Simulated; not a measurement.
# Tm3Ru: from a guess to a relaxed structure

Where does this trial cell of Tm3Ru go when cell and atoms are let free?

Program: an electronic-structure code. Level of theory: DFT PBE, scalar-relativistic, plane waves, PAW; 4f electrons in the core of a trivalent norm-conserving potential. These are calculated values, not measurements.

## Step 1: The system as given

The structure is cubic, space group Fm-3m (No. 225). Conventional cell: a = 6.974 Å, b = 6.974 Å, c = 6.974 Å, α = 90.00°, β = 90.00°, γ = 90.00°. Tm (site symmetry m-3m) has 8 Tm at 3.02 Å in its first shell of neighbours. Tm (site symmetry -43m) is surrounded by 4 Tm at 3.02 Å and 4 Ru at 3.02 Å. Ru (site symmetry m-3m) is surrounded by 8 Tm at 3.02 Å.

Structure file:

```
CELL_PARAMETERS angstrom
0.00000 3.48716 3.48716
3.48716 0.00000 3.48716
3.48716 3.48716 0.00000
ATOMIC_POSITIONS crystal
Tm 0.00000 0.00000 0.00000
Tm 0.25000 0.25000 0.25000
Tm 0.75000 0.75000 0.75000
Ru 0.50000 0.50000 0.50000
```

Recipe of the guess: species swapped into a database cell of MgCd3 (Fm-3m, No. 225), with Ru on the Mg sites and Tm on the Cd sites. Its size is a rough estimate.

## Step 2: The guess as it stands, on a coarse mesh

input.yaml

```yaml
crystal:
  lattice:
    - [0.0, 3.4871578, 3.4871578]
    - [3.4871578, 0.0, 3.4871578]
    - [3.4871578, 3.4871578, 0.0]
  atoms:
    - { symbol: Tm, position: [0.0, 0.0, 0.0] }
    - { symbol: Tm, position: [0.25, 0.25, 0.25] }
    - { symbol: Tm, position: [0.75, 0.75, 0.75] }
    - { symbol: Ru, position: [0.5, 0.5, 0.5] }
basis:
  ecutwfc: 690
kpoints:
  mp_grid: { grid: [4, 4, 4] }
hamiltonian:
  xc: pbe
  pseudopotentials:
    kind: paw
    paw: { Tm: "pseudopotentials/pbe/nc/lanthanide_3plus/Tm.nc.paw" }
scf:
  occupations: { method: gaussian, width: 0.1 }
  lower_state_search: "off"
output:
  forces: true
  stress: true
  eigenvalues: true
```

The run is started by

```console
dft run input.yaml --threads 1 --pin off --max-ram 2560MiB --backend cpu --events-out ev --progress --plain --runs-dir out
```

The program printed, cut to the lines that bear on the results:

```text
Warning: RAYON_NUM_THREADS=1 ignored (pool sized by the plan → 1); use --threads N
Tm: read from a norm-conserving record beside PAW files; such a site has no one-centre terms, and under a hybrid no exact exchange with its core (scaled_semilocal), whatever hamiltonian.pseudopotentials.frozen_core_exchange says
[...]
Pseudopotentials: kind: paw
Pseudopotential: Tm, nc, valence charge 11, recommended cutoff 680.284656 eV (normal), <dir>
Pseudopotential: Ru, paw, valence charge 16, recommended cutoff 420 eV (normal), Ru.paw
Functional definition: PBE
[...]
Crystal: 4 atoms, lattice volume = 84.810 Å³
Basis set: ecut = 690 eV, 3479 PW (Γ), exchange–correlation on 90×90×90 points (8 copies of the dense FFT grid, shifted against one another)
Bands: 30, of which v1, the nominal top of the filled ones, is band 25 counted from 1 (24 counted from 0)
Symmetry: 48 space group operations
Space group: Fm-3m (ITA 225), of the structure as read, at distance tolerance 4.4e-5 Å
k-points: 8 of 64
[...]
SCF iter   1: F=—  HF=-9634.964767 eV  |F-HF|=—  |Δ(HF+E_count)|=         —  Δρ=2.73e-1  dr2=1.52e2  ethr=3.10e-3  ⟨swp⟩=4.4  Hψ=804  notcnv=0
[...]
SCF iter   8: F=-9622.068172 eV  HF=-9622.068172 eV  |F-HF|=8.29e-8  |Δ(HF+E_count)|=   2.72e-7  Δρ=6.72e-6  dr2=9.50e-8  ethr=2.04e-10  ⟨swp⟩=9.5  Hψ=1156  notcnv=0
[...]
SCF converged after 8 iterations
Free energy (F): -9622.068172 eV
[...]
E sigma→0 (E₀):  -9622.058517 eV
Entropy (-TS):   -0.019310 eV (-4.828 meV/atom)
Fermi energy:    14.936810 eV
[...]
--- Forces (eV/Å), atoms counted from 1 ---
  atom   1  Tm    -0.00000000     0.00000000     0.00000000
  atom   2  Tm     0.00000000    -0.00000000     0.00000000
  atom   3  Tm    -0.00000000    -0.00000000     0.00000000
  atom   4  Ru     0.00000000    -0.00000000     0.00000000
[...]
--- Stress (GPa, compression-positive) ---
        7.438061      -0.000000       0.000000
        0.000000       7.438061      -0.000000
        0.000000       0.000000       7.438061
  P = ⅓ Tr σ = 7.4381 GPa (74.381 kbar)
--- Band table (eV; the first three rows and the last of 8) ---
[...]
```

Wall time 2.7 s (1 thread of Arm Neoverse V1, shared host); peak memory 0.37 GiB.

Read-out: pressure 7.4 GPa, largest force 0.00 eV/Å, gap on this mesh none (metal). A cheap, loose relaxation comes first.

## Step 3: A loose first relaxation

Changes to input.yaml since step 2:

```diff
@@ -26 +26,6 @@
   eigenvalues: true
+relax:
+  adjacent_minimum: "off"
+  f_tol: 0.04
+  max_steps: 70
+  cell: { stress_tol: 0.4 }
```

The run is started by

```console
dft run input.yaml --threads 1 --pin off --max-ram 2560MiB --backend cpu --events-out ev --progress --plain --runs-dir out
```

The program printed:

```text
Warning: RAYON_NUM_THREADS=1 ignored (pool sized by the plan → 1); use --threads N
Tm: read from a norm-conserving record beside PAW files; such a site has no one-centre terms, and under a hybrid no exact exchange with its core (scaled_semilocal), whatever hamiltonian.pseudopotentials.frozen_core_exchange says
Engine: dft, aarch64-unknown-linux-gnu
[... 4 set-up lines as earlier in the session ...]
  parameter kappa = 0.804
  parameter beta = 0.06672455060314922
  exchange = pbe_x(kappa = kappa, mu = beta*pi^2/3)
  correlation = pbe_c(beta = beta)
Crystal: 4 atoms, lattice volume = 84.810 Å³
Basis set: ecut = 690 eV, 3479 PW (Γ), exchange–correlation on 90×90×90 points (8 copies of the dense FFT grid, shifted against one another)
Bands: 30, of which v1, the nominal top of the filled ones, is band 25 counted from 1 (24 counted from 0)
[... 2 set-up lines as earlier in the session ...]
k-points: 8 of 64
Non-local potential: Tm, projectors of the file, l = 0: 2, l = 1: 2, l = 2: 2, l = 3: 1
Non-local potential: Ru, projectors of the file, l = 0: 3, l = 1: 2, l = 2: 2, l = 3: 1
PAW form: soft (Blöchl's): semilocal exchange-correlation on the pseudo side does not see the compensation charge
PAW one-centre angular grid: Ru, 590 points (default); XC on 64 Gauss nodes
Initial density: superposition of atomic densities (chi_scale 0.1, normalization cell, long waves kept (reshape's long-wave potential 0.00 eV rms))
Initial wavefunctions: pseudopotential atomic-orbital guess
Functional: x = pbe(κ = 0.804, μ = 0.2195149727645171), c = pbe(β = 0.06672455060314922)
SCF iter   1: F=—  HF=-9634.964767 eV  |F-HF|=—  |Δ(HF+E_count)|=         —  Δρ=2.73e-1  dr2=1.52e2  ethr=3.10e-3  ⟨swp⟩=4.4  Hψ=804  notcnv=0
preconditioner: auto → Kerker (q_TF=auto, 2.490 Å⁻¹)  [metal: Δε(μ)=0.088 eV  Ē_g=3.350 eV  σ=0.100 eV  W_gap=0.43  n_scr=14 (ndim 8)  ℏωp=16.6 eV  f_vac=0.000  D(μ)=7.34/eV (n_scr^D=88)]
SCF iter   2: F=—  HF=-9622.234384 eV  |F-HF|=—  |Δ(HF+E_count)|=    1.27e1  Δρ=4.16e-2  dr2=1.49e0  ethr=3.10e-3  ⟨swp⟩=4.0  Hψ=657  notcnv=0  defer=3
preconditioner: auto → none  [insulator: Δε(μ)=0.222 eV  Ē_g=3.277 eV  σ=0.100 eV  W_gap=0.76  n_scr=14 (ndim 8)  ℏωp=16.6 eV  f_vac=0.000  D(μ)=3.76/eV (n_scr^D=26)  ε∞_Penn≈26.7]
SCF iter   3: F=—  HF=-9622.078277 eV  |F-HF|=—  |Δ(HF+E_count)|=   1.56e-1  Δρ=1.73e-2  dr2=3.03e-1  ethr=3.04e-3  ⟨swp⟩=2.9  Hψ=398  notcnv=0  defer=6
SCF iter   4: F=—  HF=-9622.060870 eV  |F-HF|=—  |Δ(HF+E_count)|=   1.74e-2  Δρ=6.32e-3  dr2=1.74e-2  ethr=6.19e-4  ⟨swp⟩=2.8  Hψ=350  notcnv=0  defer=6
SCF iter   5: F=—  HF=-9622.067629 eV  |F-HF|=—  |Δ(HF+E_count)|=   6.76e-3  Δρ=1.03e-3  dr2=7.68e-4  ethr=3.55e-5  ⟨swp⟩=2.0  Hψ=376  notcnv=0  defer=6
SCF iter   6: F=—  HF=-9622.068057 eV  |F-HF|=—  |Δ(HF+E_count)|=   4.28e-4  Δρ=2.55e-4  dr2=8.79e-5  ethr=1.57e-6  ⟨swp⟩=2.1  Hψ=424  notcnv=0  defer=6
SCF iter   7: F=—  HF=-9622.068172 eV  |F-HF|=—  |Δ(HF+E_count)|=   1.15e-4  Δρ=3.26e-5  dr2=9.22e-7  ethr=1.79e-7  ⟨swp⟩=2.0  Hψ=435  notcnv=0  defer=6
SCF iter   8: F=-9622.068172 eV  HF=-9622.068172 eV  |F-HF|=8.29e-8  |Δ(HF+E_count)|=   2.72e-7  Δρ=6.72e-6  dr2=9.50e-8  ethr=2.04e-10  ⟨swp⟩=9.5  Hψ=1156  notcnv=0
SCF 1 converged in 8 iterations: F = -9622.068172 eV  dr2 = 9.50e-8
relax step   1: F+E_penalty+E_count = -9622.06817179 eV  Δ(F+E_penalty+E_count) = +0.000e0 eV  max|allowed force component| = 8.095e-18 eV/Å  Δτ_max = 0.0000 Å  P = +7.438 GPa  Ω = 84.810 Å³  (8 SCF iters, dr2 threshold 1.00e-7 eV, accepted)
Crystal: 4 atoms, lattice volume = 97.694 Å³
Basis set: ecut = 690 eV, 4015 PW (Γ), exchange–correlation on 90×90×90 points (8 copies of the dense FFT grid, shifted against one another)
Initial density: handed on by an earlier stage of this run
Initial wavefunctions: those handed on with the density
SCF iter   1: F=—  HF=-9622.472488 eV  |F-HF|=—  |Δ(HF+E_count)|=         —  Δρ=4.19e-2  dr2=4.04e0  ethr=3.10e-3  ⟨swp⟩=7.4  Hψ=1083  notcnv=0
preconditioner: auto → Resta (q_TF=auto, 2.432 Å⁻¹)  ε∞=26.8  [insulator: Δε(μ)=0.179 eV  Ē_g=3.051 eV  σ=0.100 eV  W_gap=0.72  n_scr=26 (ndim 8)  ℏωp=15.5 eV  f_vac=0.000  D(μ)=3.60/eV (n_scr^D=26)  ε∞_Penn≈26.8]
SCF iter   2: F=—  HF=-9622.136266 eV  |F-HF|=—  |Δ(HF+E_count)|=   3.36e-1  Δρ=1.09e-2  dr2=3.04e-1  ethr=3.10e-3  ⟨swp⟩=2.0  Hψ=344  notcnv=0  defer=3
SCF iter   3: F=—  HF=-9622.110993 eV  |F-HF|=—  |Δ(HF+E_count)|=   2.53e-2  Δρ=2.57e-3  dr2=3.22e-3  ethr=6.21e-4  ⟨swp⟩=1.9  Hψ=257  notcnv=0  defer=4
SCF iter   4: F=—  HF=-9622.111149 eV  |F-HF|=—  |Δ(HF+E_count)|=   1.56e-4  Δρ=7.57e-4  dr2=1.26e-3  ethr=6.58e-6  ⟨swp⟩=2.0  Hψ=431  notcnv=0  defer=4
SCF iter   5: F=—  HF=-9622.111105 eV  |F-HF|=—  |Δ(HF+E_count)|=   4.41e-5  Δρ=2.10e-4  dr2=1.09e-4  ethr=2.57e-6  ⟨swp⟩=2.0  Hψ=279  notcnv=0  defer=4
SCF iter   6: F=—  HF=-9622.111200 eV  |F-HF|=—  |Δ(HF+E_count)|=   9.53e-5  Δρ=3.32e-5  dr2=2.39e-6  ethr=2.22e-7  ⟨swp⟩=1.6  Hψ=249  notcnv=0  defer=4
SCF iter   7: F=-9622.111200 eV  HF=-9622.111200 eV  |F-HF|=3.16e-7  |Δ(HF+E_count)|=   2.28e-7  Δρ=1.12e-5  dr2=3.48e-7  ethr=8.16e-10  ⟨swp⟩=7.2  Hψ=955  notcnv=0
SCF 2 converged in 7 iterations: F = -9622.111200 eV  dr2 = 3.48e-7
relax step   2: F+E_penalty+E_count = -9622.11119986 eV  Δ(F+E_penalty+E_count) = -4.303e-2 eV  max|allowed force component| = 1.850e-17 eV/Å  Δτ_max = 0.0000 Å  P = -4.569 GPa  Ω = 97.694 Å³  energy of the carried Pulay correction = -2.702e-2 eV  (7 SCF iters, dr2 threshold 4.00e-7 eV, accepted)
Crystal: 4 atoms, lattice volume = 92.355 Å³
Basis set: ecut = 690 eV, 3839 PW (Γ), exchange–correlation on 90×90×90 points (8 copies of the dense FFT grid, shifted against one another)
iter 1 solved again at ethr=1.23e-3 eV; its pass at ethr=3.10e-3 eV (dr2=6.04e-1 eV) is discarded
SCF iter   1: F=—  HF=-9622.256877 eV  |F-HF|=—  |Δ(HF+E_count)|=         —  Δρ=1.67e-2  dr2=6.08e-1  ethr=1.23e-3  ⟨swp⟩=1.0  Hψ=1178  notcnv=0
preconditioner: auto → none  [insulator: Δε(μ)=0.287 eV  Ē_g=2.908 eV  σ=0.100 eV  W_gap=0.76  n_scr=14 (ndim 8)  ℏωp=15.9 eV  f_vac=0.000  D(μ)=3.62/eV (n_scr^D=26)  ε∞_Penn≈31.0]
SCF iter   2: F=—  HF=-9622.208245 eV  |F-HF|=—  |Δ(HF+E_count)|=   4.86e-2  Δρ=2.67e-3  dr2=8.78e-3  ethr=1.23e-3  ⟨swp⟩=2.0  Hψ=300  notcnv=0
SCF iter   3: F=—  HF=-9622.207415 eV  |F-HF|=—  |Δ(HF+E_count)|=   8.30e-4  Δρ=9.57e-4  dr2=1.19e-3  ethr=1.79e-5  ⟨swp⟩=2.0  Hψ=433  notcnv=0
SCF iter   4: F=—  HF=-9622.207335 eV  |F-HF|=—  |Δ(HF+E_count)|=   7.91e-5  Δρ=3.24e-4  dr2=1.19e-4  ethr=2.44e-6  ⟨swp⟩=2.0  Hψ=302  notcnv=0
SCF iter   5: F=—  HF=-9622.207438 eV  |F-HF|=—  |Δ(HF+E_count)|=   1.03e-4  Δρ=6.84e-5  dr2=2.66e-6  ethr=2.43e-7  ⟨swp⟩=2.0  Hψ=306  notcnv=0
SCF iter   6: F=-9622.207439 eV  HF=-9622.207439 eV  |F-HF|=1.47e-7  |Δ(HF+E_count)|=   1.18e-6  Δρ=1.43e-5  dr2=2.22e-7  ethr=8.16e-10  ⟨swp⟩=6.2  Hψ=1089  notcnv=0
SCF 3 converged in 6 iterations: F = -9622.207439 eV  dr2 = 2.22e-7
relax step   3: F+E_penalty+E_count = -9622.20743906 eV  Δ(F+E_penalty+E_count) = -9.624e-2 eV  max|allowed force component| = 2.833e-17 eV/Å  Δτ_max = 0.0000 Å  P = -0.401 GPa  Ω = 92.355 Å³  energy of the carried Pulay correction = -1.630e-2 eV  (6 SCF iters, dr2 threshold 4.00e-7 eV, accepted)
Crystal: 4 atoms, lattice volume = 91.928 Å³
Basis set: ecut = 690 eV, 3767 PW (Γ), exchange–correlation on 90×90×90 points (8 copies of the dense FFT grid, shifted against one another)
iter 1 solved again at ethr=8.20e-6 eV; its pass at ethr=3.10e-3 eV (dr2=4.02e-3 eV) is discarded
SCF iter   1: F=—  HF=-9622.209107 eV  |F-HF|=—  |Δ(HF+E_count)|=         —  Δρ=1.36e-3  dr2=4.00e-3  ethr=8.20e-6  ⟨swp⟩=1.9  Hψ=920  notcnv=0
preconditioner: auto → none  [insulator: Δε(μ)=0.301 eV  Ē_g=2.977 eV  σ=0.100 eV  W_gap=0.75  n_scr=14 (ndim 8)  ℏωp=16.0 eV  f_vac=0.000  D(μ)=3.45/eV (n_scr^D=26)  ε∞_Penn≈29.8]
SCF iter   2: F=—  HF=-9622.208790 eV  |F-HF|=—  |Δ(HF+E_count)|=   3.17e-4  Δρ=2.00e-4  dr2=4.22e-5  ethr=8.15e-6  ⟨swp⟩=1.8  Hψ=253  notcnv=0
SCF iter   3: F=—  HF=-9622.208893 eV  |F-HF|=—  |Δ(HF+E_count)|=   1.03e-4  Δρ=8.04e-5  dr2=7.33e-6  ethr=8.60e-8  ⟨swp⟩=2.0  Hψ=317  notcnv=0
SCF iter   4: F=—  HF=-9622.208893 eV  |F-HF|=—  |Δ(HF+E_count)|=   3.09e-7  Δρ=2.46e-5  dr2=7.17e-7  ethr=1.50e-8  ⟨swp⟩=2.0  Hψ=303  notcnv=0
iter 5 did not close the SCF: its close was put off for the readings that it lacked (scf_convergence_deferred on its scf_iter line)
SCF iter   5: F=-9622.208893 eV  HF=-9622.208893 eV  |F-HF|=6.68e-10  |Δ(HF+E_count)|=   5.70e-8  Δρ=6.79e-6  dr2=2.68e-8  ethr=1.46e-9  ⟨swp⟩=2.0  Hψ=313  notcnv=0
SCF iter   6: F=-9622.208893 eV  HF=-9622.208893 eV  |F-HF|=3.75e-9  |Δ(HF+E_count)|=   8.16e-9  Δρ=1.70e-6  dr2=4.24e-9  ethr=5.46e-11  ⟨swp⟩=1.9  Hψ=744  notcnv=0
SCF 4 converged in 6 iterations: F = -9622.208893 eV  dr2 = 4.24e-9
relax step   4: F+E_penalty+E_count = -9622.20889263 eV  Δ(F+E_penalty+E_count) = -1.454e-3 eV  max|allowed force component| = 3.816e-17 eV/Å  Δτ_max = 0.0000 Å  P = -0.023 GPa  Ω = 91.928 Å³  energy of the carried Pulay correction = -1.541e-2 eV  (6 SCF iters, dr2 threshold 4.00e-7 eV, accepted)
Initial wavefunctions: pseudopotential atomic-orbital guess (no wavefunctions were taken with the density)
iter 1 solved again at ethr=8.89e-8 eV; its pass at ethr=3.10e-3 eV (dr2=4.36e-5 eV) is discarded
SCF iter   1: F=—  HF=-9622.231633 eV  |F-HF|=—  |Δ(HF+E_count)|=         —  Δρ=5.05e-4  dr2=1.34e-5  ethr=8.89e-8  ⟨swp⟩=3.2  Hψ=1560  notcnv=0
preconditioner: auto → none  [insulator: Δε(μ)=0.303 eV  Ē_g=2.982 eV  σ=0.100 eV  W_gap=0.75  n_scr=14 (ndim 8)  ℏωp=16.0 eV  f_vac=0.000  D(μ)=3.44/eV (n_scr^D=26)  ε∞_Penn≈29.7]
SCF iter   2: F=—  HF=-9622.231760 eV  |F-HF|=—  |Δ(HF+E_count)|=   1.27e-4  Δρ=2.53e-4  dr2=3.35e-6  ethr=2.74e-8  ⟨swp⟩=1.1  Hψ=241  notcnv=0
SCF iter   3: F=—  HF=-9622.231906 eV  |F-HF|=—  |Δ(HF+E_count)|=   1.46e-4  Δρ=3.78e-6  dr2=2.68e-9  ethr=6.83e-9  ⟨swp⟩=2.0  Hψ=375  notcnv=0
iter 4 did not close the SCF: its close was put off for the readings that it lacked (scf_convergence_deferred on its scf_iter line)
SCF iter   4: F=-9622.231906 eV  HF=-9622.231906 eV  |F-HF|=5.31e-10  |Δ(HF+E_count)|=   5.22e-9  Δρ=8.28e-7  dr2=6.55e-10  ethr=5.47e-12  ⟨swp⟩=2.1  Hψ=430  notcnv=0
iter 5 did not close the SCF: its close was put off for the readings that it lacked (scf_convergence_deferred on its scf_iter line)
SCF iter   5: F=-9622.231906 eV  HF=-9622.231906 eV  |F-HF|=1.09e-11  |Δ(HF+E_count)|=  6.73e-11  Δρ=2.16e-7  dr2=3.78e-11  ethr=1.34e-12  ⟨swp⟩=2.5  Hψ=365  notcnv=0
SCF iter   6: F=-9622.231906 eV  HF=-9622.231906 eV  |F-HF|=5.46e-12  |Δ(HF+E_count)|=  1.27e-11  Δρ=6.31e-8  dr2=1.02e-12  ethr=1.00e-12  ⟨swp⟩=2.0  Hψ=668  notcnv=0
SCF 5 converged in 6 iterations: F = -9622.231906 eV  dr2 = 1.02e-12
relax step   5: F+E_penalty+E_count = -9622.23190576 eV  Δ(F+E_penalty+E_count) = -2.301e-2 eV  max|allowed force component| = 4.019e-17 eV/Å  Δτ_max = 0.0000 Å  P = +0.332 GPa  Ω = 91.928 Å³  stress off target by 3.32e-1 GPa  SCF on the basis re-selected at this cell (its energy is not comparable with the rows above)  (6 SCF iters)
basis re-selected at this cell: Δ(F+E_penalty+E_count) = -2.301e-2 eV, ΔP = +0.355 GPa vs the last step (what re-selecting the basis moved, of the pressure what is left beyond the Pulay correction that the steps carried, after the strain that the cell walked since its last selection, with what the two solves' SCF thresholds leave and, on support functions, any second-order correction that the steps lacked; it is no measure of the basis error at this ecutwfc). This SCF's stress stands 3.32e-1 GPa from its target on what of the cell is left free (relax.cell.stress_tol is 4.00e-1 GPa) and its largest allowed force component is 4.02e-17 eV/Å (relax.f_tol is 4.00e-2 eV/Å): within both
SCF converged after 6 iterations
Free energy (F): -9622.231906 eV
Harris-Foulkes:  -9622.231906 eV  (|F-HF|=5.46e-12)
Internal energy: -9622.214727 eV  (E = F + TS)
E sigma→0 (E₀):  -9622.223316 eV
Entropy (-TS):   -0.017179 eV (-4.295 meV/atom)
Fermi energy:    13.621354 eV
--- Per-component energies (eV) ---
  E_band       = -532.533682
  E_kinetic    = 1454.075524
  E_local      = -3423.777419  (includes V_loc(G=0)·N_el)
  E_nonlocal   = 290.482245
  E_hartree    = 1120.922356
  E_xc         = -1142.767094
  E_vxc        = -872.825522  (∫ρ·V_xc dr)
  E_paw        = -3461.070287  (= ΣΔE_a)
  E_vpaw       = -222.333256  (= ΣTr[D̂ρ^β])
  E_aug_tail   = 0.000040  (compensation charges beyond the density's cutoff)
  E_ewald      = -4460.080092
  E_smearing   = -0.017179  (= −TS)
  E_closure    = -0.000000  (closes the sum)
  Σ components = -9622.231906   (vs F -9622.231906, Δ=0.00e0)
--- Forces (eV/Å), atoms counted from 1 ---
  atom   1  Tm    -0.00000000     0.00000000     0.00000000
  atom   2  Tm    -0.00000000    -0.00000000    -0.00000000
  atom   3  Tm     0.00000000     0.00000000     0.00000000
  atom   4  Ru     0.00000000    -0.00000000     0.00000000
  max |Σ_I F_I| component: 1.04e-17 eV/Å
--- Stress (GPa, compression-positive) ---
        0.332224      -0.000000      -0.000000
       -0.000000       0.332224      -0.000000
       -0.000000      -0.000000       0.332224
  P = ⅓ Tr σ = 0.3322 GPa (3.322 kbar)
--- Band table (eV; the first three rows and the last of 8) ---
  k-point 0: bands = ["-58.4092", "-39.2405", "-38.6114", "-38.5942", "-28.3840", "-28.3840", "-28.3840", "-12.2428", "-12.2428", "-12.2428", "-11.6003", "-11.6003", "-11.6003", "-11.2776", "-11.2776", "-11.2776", "7.4034", "10.7773", "10.7773", "12.0769", "12.0769", "12.0769", "13.2514", "13.2514", "13.2514", "14.7245", "14.7245", "14.7245", "14.9629", "14.9629"]
  k-point 1: bands = ["-58.4092", "-39.2368", "-38.6115", "-38.5983", "-28.3840", "-28.3840", "-28.3837", "-12.2765", "-12.2765", "-12.2605", "-11.5496", "-11.5496", "-11.4830", "-11.3854", "-11.2930", "-11.2930", "8.2209", "11.2191", "11.2191", "11.6681", "12.0638", "12.0638", "12.4120", "13.0870", "13.0870", "14.2936", "14.2936", "14.6567", "15.4409", "15.4409"]
  k-point 2: bands = ["-58.4092", "-39.2330", "-38.6083", "-38.6057", "-28.3841", "-28.3841", "-28.3835", "-12.3064", "-12.3064", "-12.2549", "-11.5037", "-11.4984", "-11.4984", "-11.3781", "-11.3129", "-11.3129", "10.1190", "10.2494", "11.8810", "11.8810", "12.0102", "12.1348", "12.1348", "12.7476", "12.7476", "13.3229", "13.8107", "13.8107", "16.0014", "16.0014"]
  k-point 7: bands = ["-58.4092", "-39.2306", "-38.6084", "-38.6084", "-28.3843", "-28.3837", "-28.3837", "-12.3905", "-12.2650", "-12.2650", "-11.6330", "-11.3667", "-11.3642", "-11.3605", "-11.3596", "-11.3596", "10.7084", "10.7261", "10.7261", "10.8211", "12.2268", "12.2651", "12.8187", "12.8187", "13.3665", "14.1483", "14.1483", "14.2419", "14.6500", "16.1712"]
--- Relaxed structure (4 steps of the walk, 4 accepted, 1 SCFs on fresh bases) ---
  F+E_penalty+E_count = -9622.23190576 eV   max|allowed force component| = 4.019e-17 eV/Å   (the final SCF, on the basis selected at the relaxed cell)
  cell:  # Å, volume = 91.9281 Å³
    - [2.6909932922456406e-34, 3.5821145654139017, 3.5821145654139017]
    - [3.5821145654139017, 1.0636589181296886e-33, 3.5821145654139017]
    - [3.5821145654139017, 3.5821145654139017, 2.3725326028170095e-34]
  atoms:
    - { symbol: Tm, position: [-3.85399974708379e-34, 2.5588458459786153e-34, 3.6957910528899317e-34] }
    - { symbol: Tm, position: [0.24999999999999997, 0.24999999999999997, 0.24999999999999997] }
    - { symbol: Tm, position: [0.7499999999999999, 0.7499999999999999, 0.7499999999999999] }
    - { symbol: Ru, position: [0.49999999999999994, 0.49999999999999994, 0.49999999999999994] }
```

It took 14 s on 1 thread of Arm Neoverse V1, shared host; peak memory 0.39 GiB.

Relaxation path:

| step | E - E(step 1) (eV/cell) | largest force component (eV/Å) | pressure (GPa) | volume (Å³) |
| --- | --- | --- | --- | --- |
| 1 | 0.0000 | 0.0000 | 7.44 | 84.81 |
| 2 | -0.0430 | 0.0000 | -4.57 | 97.69 |
| 3 | -0.1393 | 0.0000 | -0.40 | 92.36 |
| 4 | -0.1407 | 0.0000 | -0.02 | 91.93 |
| 5 | -0.1637 | 0.0000 | 0.33 | 91.93 |

Step 1 is the start. Step 5 repeats the geometry before it on a plane-wave basis chosen anew for that cell, so its energy need not be comparable with the rows above.

Lengths and angles in the start's conventional setting:

|  | before | after | change |
| --- | --- | --- | --- |
| a (Å) | 6.974 | 7.164 | +2.7 % |
| b (Å) | 6.974 | 7.164 | +2.7 % |
| c (Å) | 6.974 | 7.164 | +2.7 % |
| volume (Å³/atom) | 21.20 | 22.98 | +8.4 % |
| shortest distance (Å) | 3.020 | 3.102 | +2.7 % |
| space group (0.01 Å) | Fm-3m | Fm-3m | same |

The run keeps the 48 symmetry operations of the start, so it could not have lowered the symmetry.

(Continued in part 2 of 2.)
